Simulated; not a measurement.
# CuNH2 (triplet): relaxing a cheap start

Aim: relax a generated start of CuNH2 (triplet) and see which bonds hold.

Method: UKS PBE0/def2-SVP; program: unnamed code, Gaussian basis.

### 1 Where the work starts

4 atoms, charge 0, spin multiplicity 3.

Atoms are counted from 1 here; the program's logs count them from 0.

Bond lengths: N1–Cu2 1.781 Å, N1–H3 1.011 Å, N1–H4 1.011 Å. Angles: Cu2–N1–H3 119.6°, Cu2–N1–H4 119.3°, H3–N1–H4 106.7°.

The start is a generated structure. Sticks and bond lists go by distance. 

### 2 Relaxation

File in.yaml:

```yaml
crystal:
  periodic: [false, false, false]
  atoms:
    - {symbol: N, position_ang: [-0.245220, 1.458420, -1.414670]}
    - {symbol: Cu, position_ang: [-0.024760, 0.185820, -0.187680]}
    - {symbol: H, position_ang: [-1.052900, 1.432080, -2.021620]}
    - {symbol: H, position_ang: [-0.109680, 2.425820, -1.154070]}
basis:
  gaussian: {orbitals: def2-SVP}
magnetization: {spin_polarized: true, initial_magnetization: 2}
hamiltonian: {xc: pbe0}
relax: {f_tol: 0.01, max_steps: 150}
```

Launch:

```sh
dft run in.yaml --threads 1 --pin off --events-out ev --progress --plain --max-ram 24576MiB --backend cuda --devices 0, --max-vram 18GiB
```

Standard output:

```text
Functional definition: PBE0
  name "PBE0"
  cite "Adamo & Barone, J. Chem. Phys. 110, 6158 (1999) doi:10.1063/1.478522"
  cite "Perdew, Burke & Ernzerhof, Phys. Rev. Lett. 77, 3865 (1996) doi:10.1103/PhysRevLett.77.3865"
  parent pbe
  parameter a = 0.25
  parameter kappa = 0.804
  parameter beta = 0.06672455060314922
  exchange = (1 - a)*pbe_x(kappa = kappa, mu = beta*pi^2/3) + a*exact_x
  correlation = pbe_c(beta = beta)
645 factors; integrals over basis functions are off by at most 3.1e-4 eV
mean field evaluation 1: about -46140.8293 eV, gradient 3.1e1 eV
mean field evaluation 2: about -46136.2790 eV, gradient 4.4e1 eV
mean field evaluation 4: about -46144.8070 eV, gradient 2.8e0 eV
mean field evaluation 8: about -46144.9061 eV, gradient 2.2e-1 eV
mean field evaluation 16: about -46144.9171 eV, gradient 2.7e-2 eV
mean field evaluation 32: about -46144.7415 eV, gradient 1.1e0 eV
mean field -46144.91709828 eV, -1695.7944252137 hartree, gradient 2.4e-5 eV, S^2 2.006548; 6 other end points of the search recorded, 0 dependent functions left out
the calculation of the forces begins
reference -46144.91713798 eV, -1695.7944266724 hartree; 20, 18 occupied and 35, 37 virtual orbitals, 645 factors
relax step   1: F+E_penalty+E_count = -46144.91709828 eV  Δ(F+E_penalty+E_count) = +0.000e0 eV  max|allowed force component| = 9.006e-1 eV/Å  Δτ_max = 0.0000 Å  (125 SCF iters, accepted)
these checks for a lower state are left out or cut short: starts, cluster_reference, orbital_swaps, neighbouring_geometries, increment
645 factors; integrals over basis functions are off by at most 3.4e-4 eV
mean field -46145.00612501 eV, -1695.7976968855 hartree, gradient 3.0e-5 eV, S^2 2.007636; 0 other end points of the search recorded, 0 dependent functions left out
the calculation of the forces begins
reference -46145.00616447 eV, -1695.7976983356 hartree; 20, 18 occupied and 35, 37 virtual orbitals, 645 factors
relax step   2: F+E_penalty+E_count = -46145.00612501 eV  Δ(F+E_penalty+E_count) = -8.903e-2 eV  max|allowed force component| = 4.465e-1 eV/Å  Δτ_max = 0.0725 Å  (68 SCF iters, accepted)
these checks for a lower state are left out or cut short: starts, cluster_reference, orbital_swaps, neighbouring_geometries, increment
645 factors; integrals over basis functions are off by at most 3.3e-4 eV
mean field evaluation 64: about -46145.0489 eV, gradient 8.7e-4 eV
mean field -46145.04890319 eV, -1695.7992689545 hartree, gradient 1.3e-5 eV, S^2 2.008368; 0 other end points of the search recorded, 0 dependent functions left out
the calculation of the forces begins
reference -46145.04894266 eV, -1695.7992704054 hartree; 20, 18 occupied and 35, 37 virtual orbitals, 645 factors
relax step   3: F+E_penalty+E_count = -46145.04890319 eV  Δ(F+E_penalty+E_count) = -4.278e-2 eV  max|allowed force component| = 1.638e-1 eV/Å  Δτ_max = 0.1218 Å  (74 SCF iters, accepted)
these checks for a lower state are left out or cut short: starts, cluster_reference, orbital_swaps, neighbouring_geometries, increment
645 factors; integrals over basis functions are off by at most 3.4e-4 eV
mean field -46145.04940398 eV, -1695.7992873585 hartree, gradient 2.4e-5 eV, S^2 2.008340; 0 other end points of the search recorded, 0 dependent functions left out
the calculation of the forces begins
reference -46145.04944340 eV, -1695.7992888071 hartree; 20, 18 occupied and 35, 37 virtual orbitals, 645 factors
relax step   4: F+E_penalty+E_count = -46145.04940398 eV  Δ(F+E_penalty+E_count) = -5.008e-4 eV  max|allowed force component| = 3.988e-2 eV/Å  Δτ_max = 0.0081 Å  (45 SCF iters, accepted)
these checks for a lower state are left out or cut short: starts, cluster_reference, orbital_swaps, neighbouring_geometries, increment
645 factors; integrals over basis functions are off by at most 3.4e-4 eV
mean field -46145.04954837 eV, -1695.7992926648 hartree, gradient 1.7e-5 eV, S^2 2.008348; 0 other end points of the search recorded, 0 dependent functions left out
the calculation of the forces begins
reference -46145.04958781 eV, -1695.7992941142 hartree; 20, 18 occupied and 35, 37 virtual orbitals, 645 factors
relax step   5: F+E_penalty+E_count = -46145.04954837 eV  Δ(F+E_penalty+E_count) = -1.444e-4 eV  max|allowed force component| = 1.628e-2 eV/Å  Δτ_max = 0.0073 Å  (60 SCF iters, accepted)
these checks for a lower state are left out or cut short: starts, cluster_reference, orbital_swaps, neighbouring_geometries, increment
645 factors; integrals over basis functions are off by at most 3.4e-4 eV
mean field -46145.04961387 eV, -1695.7992950716 hartree, gradient 3.0e-5 eV, S^2 2.008350; 0 other end points of the search recorded, 0 dependent functions left out
the calculation of the forces begins
reference -46145.04965331 eV, -1695.7992965210 hartree; 20, 18 occupied and 35, 37 virtual orbitals, 645 factors
relax step   6: F+E_penalty+E_count = -46145.04961387 eV  Δ(F+E_penalty+E_count) = -6.549e-5 eV  max|allowed force component| = 4.907e-4 eV/Å  Δτ_max = 0.0053 Å  (59 SCF iters, accepted)
645 factors; integrals over basis functions are off by at most 3.4e-4 eV
mean field evaluation 96: about -46144.9973 eV, gradient 4.2e-1 eV
mean field evaluation 128: about -46143.6082 eV, gradient 1.5e1 eV
mean field -46145.04961387 eV, -1695.7992950716 hartree, gradient 3.0e-5 eV, S^2 2.008350; 7 other end points of the search recorded, 0 dependent functions left out
the calculation of the forces begins
reference -46145.04965331 eV, -1695.7992965210 hartree; 20, 18 occupied and 35, 37 virtual orbitals, 645 factors
Total energy: -46145.04965331 eV, -1695.7992965210 hartree
Atom 0 at    -0.395051     1.494695    -1.291337 Å, force     0.000395     0.000139    -0.000491 eV/Å
Atom 1 at     0.033193     0.107533    -0.162785 Å, force    -0.000014    -0.000340     0.000354 eV/Å
Atom 2 at    -1.016005     1.442299    -2.103599 Å, force    -0.000274    -0.000009     0.000001 eV/Å
Atom 3 at    -0.054696     2.457614    -1.220319 Å, force    -0.000108     0.000210     0.000136 eV/Å
Dipole moment:    -0.121677     0.394603    -0.321179 e Å
```

It took 18 s on 1 × NVIDIA H100 80GB HBM3 with 1 thread of AMD EPYC 7R13 (Zen 3), shared host; peak host memory 2.9 GiB.

Step by step:

```
step  energy from step 1 (eV)  largest force component (eV/Å)
   1                   0.0000                          0.9006
   2                  -0.0890                          0.4465
   3                  -0.1318                          0.1638
   4                  -0.1323                          0.0399
   5                  -0.1325                          0.0163
   6                  -0.1325                          0.0005
```

Bond lengths before and after, largest changes first:

```
  bond  before (Å)  after (Å)  change (Å)
N1–Cu2       1.781      1.839      +0.057
 N1–H3       1.011      1.024      +0.013
 N1–H4       1.011      1.024      +0.013
```

Mulliken charges at the end point, from the report:

```
atom  value (e)
  N1      -0.33
 Cu2       0.05
  H3       0.14
  H4       0.14
```

At the end: Bond lengths: N1–Cu2 1.839 Å, N1–H3 1.024 Å, N1–H4 1.024 Å. Angles: Cu2–N1–H3 126.1°, Cu2–N1–H4 126.1°, H3–N1–H4 107.7°.

### 3 What came out

| quantity | value |
| --- | --- |
| steps | 6 |
| energy gained | 0.133 eV |
| shift from the start (rms) | 0.128 Å |
| total energy | -46145.0497 eV |
| dipole moment | 2.51 D |
| ⟨S²⟩ | 2.008 |

The bonds of the start are those of the end. N1–Cu2 went from 1.781 to 1.839 Å. No vibrations were run, so this is a stationary point, not a proven minimum, and this spin need not be the ground state's.
